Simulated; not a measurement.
# YCo5: levels of theory, part 3 of 4

The task, for YCo5: compare levels of theory.

DFT LDA, scalar-relativistic, plane waves, PAW, and further levels as typed in the inputs. The steps go on from the part before.

### Step 4. Single point: r2SCAN

input.yaml

```yaml
crystal:
  lattice:
    - [4.945, 0.0, 0.0]
    - [-2.4725, 4.2824956217, 0.0]
    - [0.0, 0.0, 3.968]
  atoms:
    - { symbol: "Y", position: [0.0, 0.0, 0.0], spin: -0.3 }
    - { symbol: Co, position: [0.3333333333, 0.6666666667, 0.0], spin: 1.6 }
    - { symbol: Co, position: [0.6666666667, 0.3333333333, 0.0], spin: 1.6 }
    - { symbol: Co, position: [0.5, 0.0, 0.5], spin: 1.6 }
    - { symbol: Co, position: [0.5, 0.5, 0.5], spin: 1.6 }
    - { symbol: Co, position: [0.0, 0.5, 0.5], spin: 1.6 }
magnetization:
  spin_polarized: true
scf:
  occupations: { method: gaussian, width: 0.05 }
output:
  forces: true
  stress: true
  populations: true
  dos: { de: 0.01, method: tetrahedron }
hamiltonian:
  xc: r2scan
kpoints:
  mp_grid: { grid: [16, 16, 20] }
```

Launch:

```console
$ dft run input.yaml --threads 4 --pin off --max-ram 8192MiB --backend cpu --events-out ev --progress --plain --runs-dir out
```

Log:

```text
Warning: RAYON_NUM_THREADS=4 ignored (pool sized by the plan → 4); use --threads N
Engine: dft, aarch64-unknown-linux-gnu
Pseudopotentials: kind: paw
Pseudopotential: Y, paw, valence charge 11, recommended cutoff 500 eV (meta_gga), Y.paw
Pseudopotential: Co, paw, valence charge 17, recommended cutoff 500 eV (meta_gga), Co.paw
Functional definition: r2SCAN
  parameter k0 = 0.174
  parameter k1 = 0.065
  parameter a1 = 4.9479
  exchange = r2scan_x(k0 = k0, k1 = k1, a1 = a1)
  correlation = r2scan_c
Crystal: 6 atoms, lattice volume = 84.030 Å³
Basis set: ecut = 500 eV, 2121 PW (Γ), exchange–correlation on 160×160×120 points (64 copies of the dense FFT grid, shifted against one another)
Bands: 63, of which v1, the nominal top of the filled ones, is band 48 counted from 1 (47 counted from 0)
Symmetry: 24 space group operations
Space group: P6/mmm (ITA 191), of the structure as read, at distance tolerance 4.4e-5 Å
Magnetic group: BNS 191.233 (UNI 1463), of the structure as read, at distance tolerance 4.4e-5 Å
k-points: 330 of 5120
Non-local potential: Y, projectors of the file, l = 0: 3, l = 1: 2, l = 2: 2, l = 3: 1
Non-local potential: Co, projectors of the file, l = 0: 3, l = 1: 2, l = 2: 3, l = 3: 1
PAW form: soft (Blöchl's): semilocal exchange-correlation on the pseudo side does not see the compensation charge
PAW frozen core: Y, regenerated for the run's functional (the file was generated under x = pbe(κ = 0.804, μ = 0.2195149727645171), c = pbe(β = 0.06672455060314922))
PAW frozen core: Co, regenerated for the run's functional (the file was generated under x = pbe(κ = 0.804, μ = 0.2195149727645171), c = pbe(β = 0.06672455060314922))
PAW one-centre angular grid: Y, 590 points (default); XC on 160 Gauss nodes
PAW one-centre angular grid: Co, 590 points (default); XC on 160 Gauss nodes
Initial density: superposition of atomic densities (chi_scale 0.1, normalization cell, long waves kept (reshape's long-wave potential 0.00 eV rms))
Starting moments: Σ|m| = 8.3 μB on 6 of 6 sites
Initial wavefunctions: pseudopotential atomic-orbital guess
Functional: x = r2scan, c = r2scan; τ floored in thin density (d = 2e-4 eV/Å³)
SCF iter   1: F=—  HF=-29517.328731 eV  |F-HF|=—  |Δ(HF+E_count)|=         —  Δρ=1.17e-1 (↑2.64e-2 ↓1.17e-1)  dr2=1.02e1  dr2_τ=6.59e-2  dr2_m=1.75e0  M=8.365 μB ∫|m|=9.353 μB  β_m=1.00  ethr=3.10e-3  ⟨swp⟩=5.3  Hψ=127769  notcnv=0  defer=52
Mixer restart at iter 1: flushing history
preconditioner: auto → Kerker (q_TF=auto, 2.790 Å⁻¹)  [metal: Δε(μ)=0.000 eV  Ē_g=8.800 eV  σ=0.050 eV  W_gap=0.00  n_scr=26 (ndim 8)  ℏωp=29.8 eV  f_vac=0.000  D(μ)=8.92/eV (n_scr^D=130)]
spin=Collinear: Kerker preconditioning applied to the charge; magnetization (m = ρ↑ − ρ↓) channel mixes plain (no charge-response kernel on spin).
SCF iter   2: F=—  HF=-29514.105880 eV  |F-HF|=—  |Δ(HF+E_count)|=    3.22e0  Δρ=2.53e-2 (↑1.14e-2 ↓2.53e-2)  dr2=5.21e-1  dr2_τ=7.42e-2  dr2_m=1.53e-1  M=8.279 μB ∫|m|=9.935 μB  β_m=1.00  ethr=3.10e-3  ⟨swp⟩=2.7  Hψ=80793  notcnv=0  defer=3750  κ⁻¹=1.0e0(r=1)
SCF iter   3: F=—  HF=-29515.492855 eV  |F-HF|=—  |Δ(HF+E_count)|=    1.39e0  Δρ=1.18e-2 (↑1.18e-2 ↓9.88e-3)  dr2=3.44e-1  dr2_τ=2.94e-3  dr2_m=9.75e-3  M=8.162 μB ∫|m|=10.248 μB  β_m=1.00  ethr=5.43e-4  ⟨swp⟩=2.7  Hψ=70850  notcnv=0  defer=3749  κ⁻¹=1.5e-2(r=2)
SCF iter   4: F=—  HF=-29516.466082 eV  |F-HF|=—  |Δ(HF+E_count)|=   9.73e-1  Δρ=1.11e-2 (↑1.11e-2 ↓8.94e-3)  dr2=3.83e-1  dr2_τ=1.42e-3  dr2_m=6.02e-3  M=8.106 μB ∫|m|=10.359 μB  β_m=1.00  ethr=3.58e-4  ⟨swp⟩=2.9  Hψ=64580  notcnv=0  defer=3716  κ⁻¹=8.8e-4(r=3)
SCF iter   5: F=—  HF=-29517.376088 eV  |F-HF|=—  |Δ(HF+E_count)|=   9.10e-1  Δρ=8.93e-3 (↑8.93e-3 ↓7.18e-3)  dr2=3.54e-1  dr2_τ=5.38e-4  dr2_m=3.89e-3  M=8.045 μB ∫|m|=10.456 μB  β_m=1.00  ethr=3.58e-4  ⟨swp⟩=2.5  Hψ=62135  notcnv=0  defer=3717  κ⁻¹=8.6e-5(r=4)
SCF iter   6: F=—  HF=-29517.910401 eV  |F-HF|=—  |Δ(HF+E_count)|=   5.34e-1  Δρ=7.37e-3 (↑4.92e-3 ↓7.37e-3)  dr2=6.78e-2  dr2_τ=7.16e-4  dr2_m=1.84e-3  M=7.951 μB ∫|m|=10.571 μB  β_m=1.00  ethr=3.58e-4  ⟨swp⟩=3.1  Hψ=79541  notcnv=0  defer=3702  κ⁻¹=1.0e-5(r=5)
SCF iter   7: F=—  HF=-29517.876588 eV  |F-HF|=—  |Δ(HF+E_count)|=         —  Δρ=6.60e-3 (↑6.60e-3 ↓4.39e-3)  dr2=6.12e-2  dr2_τ=3.79e-4  dr2_m=1.37e-3  M=7.890 μB ∫|m|=10.753 μB  β_m=1.00  ethr=7.06e-5  ⟨swp⟩=2.1  Hψ=60917  notcnv=0  defer=3740
Mixer restart at iter 7: flushing history
SCF iter   8: F=—  HF=-29517.907864 eV  |F-HF|=—  |Δ(HF+E_count)|=   3.13e-2  Δρ=5.41e-3 (↑4.39e-3 ↓5.41e-3)  dr2=5.70e-2  dr2_τ=7.69e-4  dr2_m=3.20e-4  M=7.929 μB ∫|m|=10.764 μB  β_m=1.00  ethr=6.37e-5  ⟨swp⟩=1.8  Hψ=45503  notcnv=0  defer=3740  κ⁻¹=1.0e0(r=1)
SCF iter   9: F=—  HF=-29517.927994 eV  |F-HF|=—  |Δ(HF+E_count)|=   2.01e-2  Δρ=4.19e-3 (↑3.22e-3 ↓4.19e-3)  dr2=3.98e-2  dr2_τ=4.77e-4  dr2_m=2.29e-4  M=7.963 μB ∫|m|=10.782 μB  β_m=1.00  ethr=5.94e-5  ⟨swp⟩=2.0  Hψ=46711  notcnv=0  defer=3740  κ⁻¹=4.8e-1(r=2)
SCF iter  10: F=—  HF=-29517.931290 eV  |F-HF|=—  |Δ(HF+E_count)|=   3.30e-3  Δρ=1.60e-3 (↑1.41e-3 ↓1.60e-3)  dr2=5.05e-3  dr2_τ=9.06e-5  dr2_m=1.07e-4  M=8.035 μB ∫|m|=10.827 μB  β_m=1.00  ethr=4.14e-5  ⟨swp⟩=2.0  Hψ=71586  notcnv=0  defer=3746  κ⁻¹=4.0e-3(r=3)
SCF iter  11: F=—  HF=-29517.935644 eV  |F-HF|=—  |Δ(HF+E_count)|=   4.35e-3  Δρ=5.20e-4 (↑5.20e-4 ↓5.06e-4)  dr2=1.30e-3  dr2_τ=1.77e-5  dr2_m=2.26e-5  M=7.998 μB ∫|m|=10.797 μB  β_m=1.00  ethr=5.26e-6  ⟨swp⟩=2.0  Hψ=79630  notcnv=0  defer=3741  κ⁻¹=2.6e-3(r=4)
SCF iter  12: F=—  HF=-29517.935456 eV  |F-HF|=—  |Δ(HF+E_count)|=   1.87e-4  Δρ=2.30e-4 (↑2.30e-4 ↓2.30e-4)  dr2=1.50e-4  dr2_τ=1.16e-6  dr2_m=2.79e-6  M=7.994 μB ∫|m|=10.783 μB  β_m=1.00  ethr=1.36e-6  ⟨swp⟩=2.0  Hψ=60723  notcnv=0  defer=3737  κ⁻¹=7.8e-4(r=5)
SCF iter  13: F=—  HF=-29517.935757 eV  |F-HF|=—  |Δ(HF+E_count)|=   3.01e-4  Δρ=1.74e-4 (↑1.44e-4 ↓1.74e-4)  dr2=7.65e-5  dr2_τ=4.67e-7  dr2_m=1.96e-6  M=8.000 μB ∫|m|=10.781 μB  β_m=1.00  ethr=1.57e-7  ⟨swp⟩=2.0  Hψ=57411  notcnv=0  defer=3733  κ⁻¹=2.1e-4(r=6)
SCF iter  14: F=—  HF=-29517.935789 eV  |F-HF|=—  |Δ(HF+E_count)|=   3.19e-5  Δρ=1.58e-4 (↑1.58e-4 ↓1.21e-4)  dr2=4.39e-5  dr2_τ=4.44e-7  dr2_m=2.87e-6  M=8.007 μB ∫|m|=10.779 μB  β_m=1.00  ethr=7.97e-8  ⟨swp⟩=2.0  Hψ=72024  notcnv=0  defer=3733  κ⁻¹=2.6e-5(r=7)
SCF iter  15: F=—  HF=-29517.935842 eV  |F-HF|=—  |Δ(HF+E_count)|=   5.30e-5  Δρ=7.95e-5 (↑4.62e-5 ↓7.95e-5)  dr2=8.33e-6  dr2_τ=7.27e-8  dr2_m=6.15e-7  M=8.005 μB ∫|m|=10.779 μB  β_m=1.00  ethr=4.57e-8  ⟨swp⟩=2.0  Hψ=56905  notcnv=0  defer=3733  κ⁻¹=2.1e-5(r=8)
SCF iter  16: F=—  HF=-29517.935851 eV  |F-HF|=—  |Δ(HF+E_count)|=   8.84e-6  Δρ=6.06e-5 (↑4.02e-5 ↓6.06e-5)  dr2=5.89e-6  dr2_τ=6.60e-8  dr2_m=2.24e-7  M=8.004 μB ∫|m|=10.780 μB  β_m=1.00  ethr=8.68e-9  ⟨swp⟩=2.0  Hψ=47111  notcnv=0  defer=3733  κ⁻¹=6.5e-6(r=8)
SCF iter  17: F=—  HF=-29517.935873 eV  |F-HF|=—  |Δ(HF+E_count)|=   2.22e-5  Δρ=4.19e-5 (↑3.71e-5 ↓4.19e-5)  dr2=2.83e-6  dr2_τ=6.60e-8  dr2_m=2.10e-8  M=8.003 μB ∫|m|=10.780 μB  β_m=1.00  ethr=6.14e-9  ⟨swp⟩=2.0  Hψ=71838  notcnv=0  defer=3733  κ⁻¹=2.7e-6(r=8)
SCF iter  18: F=—  HF=-29517.935878 eV  |F-HF|=—  |Δ(HF+E_count)|=   5.35e-6  Δρ=2.80e-5 (↑2.51e-5 ↓2.80e-5)  dr2=1.43e-6  dr2_τ=2.56e-8  dr2_m=8.32e-9  M=8.002 μB ∫|m|=10.779 μB  β_m=1.00  ethr=2.95e-9  ⟨swp⟩=2.0  Hψ=65281  notcnv=0  defer=3733  κ⁻¹=3.1e-5(r=8)
SCF iter  19: F=—  HF=-29517.935880 eV  |F-HF|=—  |Δ(HF+E_count)|=   1.65e-6  Δρ=1.80e-5 (↑1.12e-5 ↓1.80e-5)  dr2=4.01e-7  dr2_τ=5.76e-9  dr2_m=2.82e-8  M=8.002 μB ∫|m|=10.779 μB  β_m=1.00  ethr=1.48e-9  ⟨swp⟩=2.0  Hψ=72644  notcnv=0  defer=3733  κ⁻¹=1.8e-5(r=8)
SCF iter  20: F=—  HF=-29517.935880 eV  |F-HF|=—  |Δ(HF+E_count)|=   1.39e-7  Δρ=1.12e-5 (↑6.20e-6 ↓1.12e-5)  dr2=1.36e-7  dr2_τ=2.95e-9  dr2_m=1.43e-8  M=8.002 μB ∫|m|=10.779 μB  β_m=1.00  ethr=4.18e-10  ⟨swp⟩=2.0  Hψ=57521  notcnv=0  defer=3733  κ⁻¹=2.9e-4(r=8)
SCF iter  21: F=—  HF=-29517.935880 eV  |F-HF|=—  |Δ(HF+E_count)|=   3.47e-7  Δρ=1.02e-5 (↑5.77e-6 ↓1.02e-5)  dr2=1.60e-7  dr2_τ=7.30e-10  dr2_m=5.30e-9  M=8.002 μB ∫|m|=10.779 μB  β_m=1.00  ethr=1.42e-10  ⟨swp⟩=2.0  Hψ=73405  notcnv=0  defer=3733  κ⁻¹=8.4e-5(r=8)
SCF iter  22: F=—  HF=-29517.935880 eV  |F-HF|=—  |Δ(HF+E_count)|=   1.14e-8  Δρ=2.40e-6 (↑2.14e-6 ↓2.40e-6)  dr2=1.10e-8  dr2_τ=1.65e-10  dr2_m=2.17e-10  M=8.002 μB ∫|m|=10.779 μB  β_m=1.00  ethr=1.42e-10  ⟨swp⟩=2.0  Hψ=56950  notcnv=0  defer=3733  κ⁻¹=2.6e-5(r=8)
SCF iter  23: F=—  HF=-29517.935880 eV  |F-HF|=—  |Δ(HF+E_count)|=   6.32e-9  Δρ=3.38e-6 (↑1.87e-6 ↓3.38e-6)  dr2=1.02e-8  dr2_τ=2.27e-10  dr2_m=5.83e-10  M=8.002 μB ∫|m|=10.779 μB  β_m=1.00  ethr=1.14e-11  ⟨swp⟩=2.0  Hψ=71527  notcnv=0  defer=3733  κ⁻¹=1.8e-4(r=8)
SCF iter  24: F=-29517.935880 eV  HF=-29517.935880 eV  |F-HF|=3.03e-9  |Δ(HF+E_count)|=   4.24e-9  Δρ=3.22e-6 (↑7.47e-7 ↓3.22e-6)  dr2=6.80e-9  dr2_τ=9.99e-11  dr2_m=1.77e-9  M=8.002 μB ∫|m|=10.779 μB  ethr=1.06e-11  ⟨swp⟩=7.4  Hψ=152359  notcnv=0
SCF 1 converged in 24 iterations: F = -29517.935880 eV  dr2 = 6.80e-9
Symmetry: 8 space group operations
k-points: 803 of 5120
Initial density: read from a saved state, or passed on in memory by an earlier SCF of this step, an earlier step, the calling program or the single point that the run made first
Starting moments: Σ|m| = 8.3 μB on 6 of 6 sites; this step starts from the density that it was given
Initial wavefunctions: those read from a saved state, or passed on in memory by an earlier step or the calling program
iter 1 solved again at ethr=7.11e-12 eV; its pass at ethr=1.04e-6 eV (dr2=6.82e-9 eV) is discarded
SCF iter   1: F=—  HF=-29517.935880 eV  |F-HF|=—  |Δ(HF+E_count)|=         —  Δρ=3.22e-6 (↑7.46e-7 ↓3.22e-6)  dr2=6.82e-9  dr2_τ=9.97e-11  dr2_m=1.78e-9  M=8.002 μB ∫|m|=10.779 μB  ethr=7.11e-12  ⟨swp⟩=1.0  Hψ=402782  notcnv=0
preconditioner: auto → Kerker (q_TF=auto, 2.790 Å⁻¹)  [metal: Δε(μ)=0.001 eV  Ē_g=9.095 eV  σ=0.050 eV  W_gap=0.01  n_scr=26 (ndim 8)  ℏωp=29.8 eV  f_vac=0.000  D(μ)=8.98/eV (n_scr^D=130)]
spin=Collinear: Kerker preconditioning applied to the charge; magnetization (m = ρ↑ − ρ↓) channel mixes plain (no charge-response kernel on spin).
SCF iter   2: F=—  HF=-29517.935880 eV  |F-HF|=—  |Δ(HF+E_count)|=   1.03e-7  Δρ=5.31e-5 (↑8.17e-6 ↓5.31e-5)  dr2=2.80e-6  dr2_τ=1.17e-8  dr2_m=4.00e-7  M=8.002 μB ∫|m|=10.779 μB  β_m=1.20  ethr=7.11e-12  ⟨swp⟩=4.0  Hψ=241281  notcnv=0
SCF iter   3: F=—  HF=-29517.935881 eV  |F-HF|=—  |Δ(HF+E_count)|=   9.68e-8  Δρ=1.09e-4 (↑9.35e-6 ↓1.09e-4)  dr2=7.73e-6  dr2_τ=3.62e-8  dr2_m=2.39e-6  M=8.002 μB ∫|m|=10.779 μB  β_m=1.20  ethr=7.11e-12  ⟨swp⟩=3.0  Hψ=243109  notcnv=0  κ⁻¹=1.0e0(r=1)
SCF iter   4: F=-29517.935880 eV  HF=-29517.935880 eV  |F-HF|=1.42e-8  |Δ(HF+E_count)|=   1.98e-7  Δρ=5.38e-6 (↑1.53e-6 ↓5.38e-6)  dr2=1.84e-8  dr2_τ=2.48e-10  dr2_m=4.08e-9  M=8.002 μB ∫|m|=10.779 μB  ethr=7.11e-12  ⟨swp⟩=1.1  Hψ=312604  notcnv=0
SCF 2 converged in 4 iterations: F = -29517.935880 eV  dr2 = 1.84e-8
this state was not tested for a lower state beside it, because the mixer in use, unlike msr1, does not test its closes by its own steps (another_mixer; see scf.mixing.algorithm and scf.lower_state_search)
SCF converged after 24 iterations
Magnetization: 8.0021 μB (52.0010 up, 43.9990 down)
Absolute magnetization: 10.7843 μB (∫|ρ↑−ρ↓|, with the PAW one-centre terms)
Spin contamination: 0.7139 ħ² per cell (⟨S²⟩ above its minimum at these occupations)
Per-site moments (μB) at R_I (Å): [(-0.26794196633885586, 1.1776862959694314), (1.8479867019739302, 1.0082235927256165), (1.8479867019739302, 1.0082235927256165), (1.8799797252123762, 1.0082235927256165), (1.8799797252123753, 1.0082235927256165), (1.8799797252123753, 1.0082235927256165)]
Free energy (F): -29517.935880 eV
Harris-Foulkes:  -29517.935880 eV  (|F-HF|=3.03e-9)
Internal energy: -29517.924659 eV  (E = F + TS)
E sigma→0 (E₀):  -29517.930270 eV
Entropy (-TS):   -0.011222 eV (-1.870 meV/atom)
Fermi energy:    15.858409 eV
--- Per-component energies (eV) ---
  E_band       = -1659.949252
  E_kinetic    = 2575.647767
  E_local      = -17837.134219  (includes V_loc(G=0)·N_el)
  E_nonlocal   = 2328.354634
  E_hartree    = 7572.860434
  E_xc         = -956.033150
  E_vxc        = -1371.665450  (∫ρ·V_xc dr)
  E_paw        = -10460.701341  (= ΣΔE_a)
  E_vpaw       = -2586.805483  (= ΣTr[D̂ρ^β])
  E_aug_tail   = 0.000177  (compensation charges beyond the density's cutoff)
  E_vtau       = 85.938039  (kinetic-family band-sum trace: ∫τ·v_τ [+ j·A + Jᵃ·Aᵃ] dr)
  E_ewald      = -12739.288976
  E_core_change = -1.629984  (= ΣΔE_core)
  E_smearing   = -0.011222  (= −TS)
  E_closure    = -0.000000  (closes the sum)
  Σ components = -29517.935880   (vs F -29517.935880, Δ=0.00e0)
--- Forces (eV/Å), atoms counted from 1 ---
  atom   1  Y     -0.00000000     0.00000000     0.00000000
  atom   2  Co     0.00000000    -0.00000000     0.00000000
  atom   3  Co     0.00000000     0.00000000     0.00000000
  atom   4  Co     0.00000000    -0.00000000     0.00000000
  atom   5  Co     0.00000000    -0.00000000     0.00000000
  atom   6  Co    -0.00000000     0.00000000     0.00000000
  max |Σ_I F_I| component: 3.47e-18 eV/Å
--- Stress (GPa, compression-positive) ---
       -2.036631       0.000000       0.000000
        0.000000      -2.036631       0.000000
        0.000000       0.000000      -4.207794
  P = ⅓ Tr σ = -2.7604 GPa (-27.604 kbar)
--- Band table (eV; the first three rows and the last of 660) ---
  k-point 0 ↑: bands = ["-84.6576", "-84.6221", "-84.6221", "-84.5675", "-84.5633", "-46.6500", "-46.5885", "-46.5337", "-46.4782", "-46.4782", "-46.4236", "-46.4236", "-46.3532", "-46.3532", "-46.3450", "-46.3365", "-46.3036", "-46.3036", "-46.2608", "-46.2608", "-27.6132", "-6.9919", "-6.9842", "-6.9842", "7.4867", "10.0297", "11.0309", "11.0309", "11.3636", "11.3636", "11.3899", "11.5135", "11.5209", "11.5209", "11.9239", "12.2729", "12.2729", "12.6616", "12.6616", "12.7988", "12.7988", "12.8898", "12.8917", "13.2782", "13.2782", "13.7027", "13.7027", "14.4461", "14.4461", "14.4612", "16.3157", "16.6514", "16.6514", "17.1148", "17.7180", "18.0535", "18.0535", "20.1519", "20.1519", "23.8104", "24.0947", "24.0947", "26.3462"]
  k-point 1 ↑: bands = ["-84.6574", "-84.6221", "-84.6221", "-84.5675", "-84.5634", "-46.6482", "-46.5949", "-46.5274", "-46.4780", "-46.4780", "-46.4252", "-46.4252", "-46.3530", "-46.3530", "-46.3450", "-46.3383", "-46.3020", "-46.3020", "-46.2612", "-46.2612", "-27.6130", "-6.9950", "-6.9840", "-6.9840", "7.5150", "10.0390", "11.0398", "11.0398", "11.2978", "11.3428", "11.3428", "11.5211", "11.5289", "11.5289", "12.0319", "12.2969", "12.2969", "12.6059", "12.6059", "12.8616", "12.8616", "12.8783", "12.8908", "13.2786", "13.2786", "13.7084", "13.7084", "14.4191", "14.4191", "14.4612", "16.3183", "16.6390", "16.6390", "16.8339", "17.9227", "17.9856", "17.9856", "20.2523", "20.2523", "23.9320", "24.0571", "24.0571", "26.2467"]
  k-point 2 ↑: bands = ["-84.6569", "-84.6221", "-84.6221", "-84.5675", "-84.5640", "-46.6431", "-46.6086", "-46.5136", "-46.4774", "-46.4774", "-46.4296", "-46.4296", "-46.3525", "-46.3525", "-46.3450", "-46.3437", "-46.2976", "-46.2976", "-46.2624", "-46.2624", "-27.6125", "-7.0042", "-6.9833", "-6.9833", "7.5993", "10.0661", "11.0661", "11.0661", "11.1215", "11.2879", "11.2879", "11.5427", "11.5531", "11.5531", "12.2550", "12.3589", "12.3589", "12.5210", "12.5210", "12.8446", "12.8882", "12.9678", "12.9678", "13.2799", "13.2799", "13.7269", "13.7269", "14.3403", "14.3403", "14.4613", "16.3122", "16.3260", "16.6017", "16.6017", "17.8144", "17.8144", "18.2397", "20.5197", "20.5197", "23.9429", "23.9429", "24.2580", "25.8788"]
  k-point 329 ↓: bands = ["-81.6576", "-81.6572", "-81.6049", "-81.6024", "-81.5878", "-43.6332", "-43.6160", "-43.5755", "-43.5438", "-43.5375", "-43.4641", "-43.4503", "-43.4306", "-43.4270", "-43.3983", "-43.3930", "-43.3869", "-43.3800", "-43.3756", "-43.3570", "-27.8186", "-7.3348", "-7.2756", "-7.2717", "10.7222", "10.9894", "11.3624", "11.3811", "12.3571", "12.6827", "13.5230", "13.5975", "13.6816", "13.6940", "13.7700", "13.9709", "14.0218", "14.2032", "14.2602", "14.4702", "14.5044", "15.1234", "15.3886", "15.4013", "15.8376", "15.9344", "16.2660", "16.2962", "16.4927", "16.6099", "16.7694", "17.2926", "17.4288", "17.4771", "17.8817", "19.9388", "19.9729", "20.1288", "20.4510", "21.3897", "25.5541", "25.6736", "26.1170"]
--- Löwdin populations: 6 sites ---
  site symbol       q [e]    m [muB]
     0      Y     11.1865    -0.6833
     1     Co     16.7219     1.8352
     2     Co     16.7219     1.8352
     3     Co     16.7153     1.8629
     4     Co     16.7153     1.8629
     5     Co     16.7153     1.8629
  spilling = 0.012748 (of n_electrons = 96.000000)
```

Wall time 9.4 min (4 threads of Arm Neoverse V1, shared host); peak memory 5.9 GiB.

Site by site:

| atom | moment in the atom's sphere (μB) | Löwdin electrons |
| --- | --- | --- |
| Y1 | -0.27 | 11.19 |
| Co2 | 1.85 | 16.72 |
| Co3 | 1.85 | 16.72 |
| Co4 | 1.88 | 16.72 |
| Co5 | 1.88 | 16.72 |
| Co6 | 1.88 | 16.72 |

The Löwdin counts miss 1.22 of the 96 electrons, which the atomic orbitals do not span, so they are no charges.

States per cell in windows of 1 eV, from dos.tsv and pdos.tsv (zero at the Fermi level):

```
from  to  total
  -8  -7   0.59
  -7  -6   1.02
  -6  -5   2.34
  -5  -4   7.86
  -4  -3   9.85
  -3  -2  13.54
  -2  -1   8.41
  -1   0   4.24
   0   1   7.70
   1   2   4.31
   2   3   3.15
   3   4   2.16
   4   5   2.12
   5   6   2.17
```

Below -8 eV lie 48 or so more states.

(Part 3 of 4 ends here.)
